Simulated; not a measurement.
This script for a scan of the energy under strain of TiOF, space group P4/mmm with the DFT code, driven from Python holds a mistake.

`run_strain.py`
```python
# -*- coding: utf-8 -*-
"""Energy of TiOF under biaxial strain, ions carried with the cell."""

import dft
import matplotlib.pyplot as plt
import numpy as np

VECTORS = np.array([
    [2.86246, 0.0, 0.0],
    [0.0, 2.86246, 0.0],
    [0.0, 0.0, 3.93521],
])
SITES = [
    ("Ti", (0.0, 0.0, 0.0)),
    ("O", (0.5, 0.5, 0.0)),
    ("F", (0.0, 0.0, 0.5)),
]


def crystal_on(cell):
    crystal = dft.Crystal(lattice=dft.Lattice.of(cell))
    for symbol, position in SITES:
        crystal = crystal.atom(symbol, position)
    return crystal

# clamped ions: the fractional positions stay as typed
values = np.linspace(-0.01, 0.01, 5)
energies = []
for d in values:
    strain = np.diag([d, d, 0])
    cell = VECTORS @ (np.eye(3) + strain)
    calc = (
        crystal_on(cell).calculation()
        .functional("LDA")
        .pseudopotentials("paw")
        .basis(34 * dft.Ry)
        .occupations("cold", width=0.05)
        .mixing("anderson", beta=3.0, ndim=1)
        .scf(max_iterations=50)
        .kpoints(12, 12, 9)
        .stress()
    )
    rep = calc.run().report
    energies.append(rep["free_energy_ev"] / len(SITES))
    s = rep["stress_gpa"]
    print(f"d = {d:+.4f}  stress xx yy zz xy (GPa, compression positive): {s[0][0]:8.3f} {s[1][1]:8.3f} {s[2][2]:8.3f} {s[0][1]:8.3f}")
energies = np.array(energies)

for value, e in zip(values, energies):
    print(f"strain {value:7.3f}   E - Emin = {1000 * (e - energies.min()):9.3f} meV/atom")
plt.figure(figsize=(4.5, 3))
plt.plot(values, 1000 * (energies - energies.min()), "o-")
plt.xlabel("strain")
plt.ylabel("meV/atom")
plt.tight_layout()
plt.savefig("strain.png", dpi=100)
curvature = 2 * np.polyfit(values, energies, 3)[1]
volume = abs(np.linalg.det(VECTORS)) / len(SITES)
print(f"d2E/dd2 over the volume: {curvature / volume * 160.21766:.1f} GPa")
```

```console
$ python run_strain.py
Traceback (most recent call last):
  File "run_strain.py", line 43, in <module>
    rep = calc.run().report
          ~~~~~~~~^^
  ...
dft.RefusalError: invalid value for `scf.mixing.beta`: must be finite and in (0, 1]; got 3
$ echo $?
1
```
(Library frames cut from the traceback.)

Find the fault and give the corrected script.

The fault: the mixing step is too large. The correction:

```diff
--- before
+++ after
@@ -37,3 +37,2 @@
         .occupations("cold", width=0.05)
-        .mixing("anderson", beta=3.0, ndim=1)
         .scf(max_iterations=50)
```

With that change:

```console
$ python run_strain.py
d = -0.0100  stress xx yy zz xy (GPa, compression positive):   -4.278   -4.278   -9.021    0.000
d = -0.0050  stress xx yy zz xy (GPa, compression positive):   -7.111   -7.111   -9.284    0.000
d = +0.0000  stress xx yy zz xy (GPa, compression positive):   -9.760   -9.760   -9.553    0.000
d = +0.0050  stress xx yy zz xy (GPa, compression positive):  -12.241  -12.241   -9.819    0.000
d = +0.0100  stress xx yy zz xy (GPa, compression positive):  -14.565  -14.565  -10.076    0.000
strain  -0.010   E - Emin =     0.000 meV/atom
strain  -0.005   E - Emin =     3.807 meV/atom
strain   0.000   E - Emin =     9.457 meV/atom
strain   0.005   E - Emin =    16.866 meV/atom
strain   0.010   E - Emin =    25.937 meV/atom
d2E/dd2 over the volume: 1046.5 GPa
```

Absolute energies stand on the zero of these potentials, so only differences at equal settings mean something. The cell holds an odd number of electrons and is run without spin, so a magnetic state may lie lower. The curvature belongs to this strain pattern and to the cell's stress; it equals a single elastic constant only for simple patterns. In a metal a curvature from energy changes of a few meV or less hangs on mesh and smearing, in size and even in sign. At these settings the cell as given stands under about -10 GPa, so it isn't at this functional's equilibrium volume. This cell is a computed structure, which may not be the phase found in nature. The ions keep their fractional positions (clamped ions). Wall time of the script: 25 s on 1 thread of Arm Neoverse V1, on a shared host, peak memory 0.47 GiB.
